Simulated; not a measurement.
# SnO2: S on a O site, part 3 of 4

What does S on a O site do to the electrons of SnO2 (Pa-3 host)? The defect is relaxed in a supercell and its densities are compared with the perfect crystal's.

DFT PBE, scalar-relativistic, plane waves, PAW.

## 5. Energy-resolved densities of the defect cell

input.yaml reads:

```yaml
crystal:
  lattice:
    - [-5.175256, 5.175256, 5.175256]
    - [5.175256, -5.175256, 5.175256]
    - [5.175256, 5.175256, -5.175256]
  atoms:
    - { symbol: Sn, position: [0.4977275432, 0.2460685383, 0.246158763] }
    - { symbol: Sn, position: [0.0005356749, 0.7421216831, 0.2498322328] }
    - { symbol: Sn, position: [0.0041713495, 0.2497263434, 0.7507401304] }
    - { symbol: Sn, position: [0.4996175156, 0.7488459201, 0.7525863358] }
    - { symbol: Sn, position: [0.7485779756, 0.248699488, 0.0020252718] }
    - { symbol: Sn, position: [0.2475519675, 0.7487256502, -0.0026664956] }
    - { symbol: Sn, position: [0.2851288915, 0.2596468013, 0.5189620381] }
    - { symbol: Sn, position: [0.7439745382, 0.7403380566, 0.4929425533] }
    - { symbol: Sn, position: [0.7313831188, -0.0094656118, 0.265337453] }
    - { symbol: Sn, position: [0.2483386077, 0.4964665289, 0.2456838389] }
    - { symbol: Sn, position: [0.2530357893, 0.0012310016, 0.7494033025] }
    - { symbol: Sn, position: [0.7573707561, 0.4971805125, 0.7500985711] }
    - { symbol: Sn, position: [-0.0150752755, -0.025074585, -0.0348980599] }
    - { symbol: Sn, position: [0.5009485423, 0.5016699132, 0.0027454864] }
    - { symbol: Sn, position: [0.5002022445, -0.0031252414, 0.506379605] }
    - { symbol: Sn, position: [0.0046421345, 0.5005880667, 0.501750292] }
    - { symbol: S, position: [0.0005031752, 0.1217941099, 0.2497784643] }
    - { symbol: O, position: [0.4984159379, 0.5941731887, 0.2475083785] }
    - { symbol: O, position: [0.5003269241, 0.0962983091, 0.7519500566] }
    - { symbol: O, position: [0.0028298712, 0.5964635969, 0.7500043844] }
    - { symbol: O, position: [0.0889552062, 0.2451440024, -0.0054143823] }
    - { symbol: O, position: [0.5851477567, 0.7519225435, 0.0048637405] }
    - { symbol: O, position: [0.5753520374, 0.24766488, 0.5015725311] }
    - { symbol: O, position: [0.094411363, 0.7502071021, 0.50268197] }
    - { symbol: O, position: [0.2454441251, -0.0031354974, 0.0793718311] }
    - { symbol: O, position: [0.7476790779, 0.4973818876, 0.0908654951] }
    - { symbol: O, position: [0.7487471782, -0.0040925423, 0.5728888813] }
    - { symbol: O, position: [0.2557551777, 0.500388815, 0.5935055767] }
    - { symbol: O, position: [0.6568625603, 0.1567571143, 0.1614254993] }
    - { symbol: O, position: [0.159487556, 0.6563171263, 0.1559506703] }
    - { symbol: O, position: [0.1709986401, 0.1673593161, 0.6652809478] }
    - { symbol: O, position: [0.6775601712, 0.6729653632, 0.6750818558] }
    - { symbol: O, position: [0.3593063583, 0.3563846291, 0.3500722728] }
    - { symbol: O, position: [0.8388732958, 0.8320783415, 0.3391515246] }
    - { symbol: O, position: [0.8377790532, 0.3333012163, 0.8363128241] }
    - { symbol: O, position: [0.340408813, 0.8409601041, 0.8395100145] }
    - { symbol: O, position: [0.2515190739, -0.0062747609, 0.411527526] }
    - { symbol: O, position: [0.749743565, 0.4960362024, 0.4125791953] }
    - { symbol: O, position: [0.7419340326, -0.0023875681, 0.8910593441] }
    - { symbol: O, position: [0.2502957669, 0.5010907399, 0.909960735] }
    - { symbol: O, position: [0.4108652558, 0.2513105644, 5.4299e-05] }
    - { symbol: O, position: [0.9112150055, 0.7426932291, -0.0011892831] }
    - { symbol: O, position: [0.9004096727, 0.2561470968, 0.5084057073] }
    - { symbol: O, position: [0.4140280276, 0.7467886551, 0.5005909266] }
    - { symbol: O, position: [0.0005280092, 0.4300838161, 0.249825153] }
    - { symbol: O, position: [0.4870318713, 0.9120244028, 0.2521643799] }
    - { symbol: O, position: [0.5163381771, 0.4255643387, 0.763292741] }
    - { symbol: O, position: [-0.0018013875, 0.9097687244, 0.7339888548] }
magnetization:
  spin_polarized: true
basis:
  ecutwfc: 420
  fft_grid_basis: typed
kpoints:
  mp_grid: { grid: [2, 2, 2] }
hamiltonian:
  xc: pbe
  pseudopotentials: { kind: paw }
scf:
  occupations: { method: gaussian, width: 0.05 }
  n_extra_bands: 18
output:
  forces: true
  stress: false
  eigenvalues: true
  bader: false
  write_density: false
  volumetric_format: npy
  populations: true
  band_densities:
    - { e_range: [-0.72, -0.11] }
    - { e_range: [0.11, 0.72] }
    - { e_range: [-0.28, -0.09] }
  dos:
    e_range: [-30, 8]
    de: 0.02
    method: { smearing: { sigma: 0.03, scheme: gaussian } }
    projected: { site_lists: { O: [O], S: [S], Sn: [Sn] } }
checkpoint:
  read: start.run
  write: ck
  compress: false
  write_wavefunctions: false
  write_every: 100000
```

The run is started by

```sh
$ dft run input.yaml --threads 4 --pin off --max-ram 10240MiB --backend cpu --events-out ev --progress --plain --runs-dir out
```

Standard output, shortened:

```text
Warning: checkpoint.read: spin seed differs: saved f6995c663951…, current 083a080d8c0e…; the loaded state replaces the seed-built initial guess (but the starting_ns of a DFT+U solve that opens without the state's occupation matrices), so the run may converge into the producing seed's [...]
Warning: RAYON_NUM_THREADS=4 ignored (pool sized by the plan → 4); use --threads N
scf.n_extra_bands = 18 over 208 filled bands (N_el = 416.0): the run solves 226 bands
[...]
Pseudopotentials: kind: paw
Pseudopotential: Sn, paw, valence charge 14, recommended cutoff 420 eV (normal), Sn.paw
[...]
    40      O      6.7827     0.0000
    41      O      6.7844     0.0000
    42      O      6.7837     0.0000
    43      O      6.7859     0.0000
    44      O      6.7646     0.0000
    45      O      6.7765     0.0000
    46      O      6.7765     0.0000
    47      O      6.7764     0.0000
  spilling = 0.004896 (of n_electrons = 416.000000)
--- Band densities, each state counted as filled ---
  window                                       electrons  max residual (eV)  cut levels
  e_range: [-0.72, -0.11]            3.125000 + 3.125000             1.7e-6           0
  e_range: [0.11, 0.72]              0.125000 + 0.125000             1.0e-6           0
  e_range: [-0.28, -0.09]            1.000000 + 1.000000             1.7e-6           0
```

Wall time 3.8 min (4 threads of Arm Neoverse V2, shared host); peak memory 3.8 GiB.

A state near the Fermi level.

The state is localised: about 80 % lies on the atoms within 3.2 Å of the site, which are 25 % of all atoms; mostly on the S atom at the site (45 %) and one O atom 3.1 Å from the site (20 %).
Its character is S 3p (50 %) and O 2p (45 %).
The window holds 2 spin-orbitals, filled.
The perfect supercell's gap is 0.6 eV at this level.

(Part 3 of 4 ends here.)
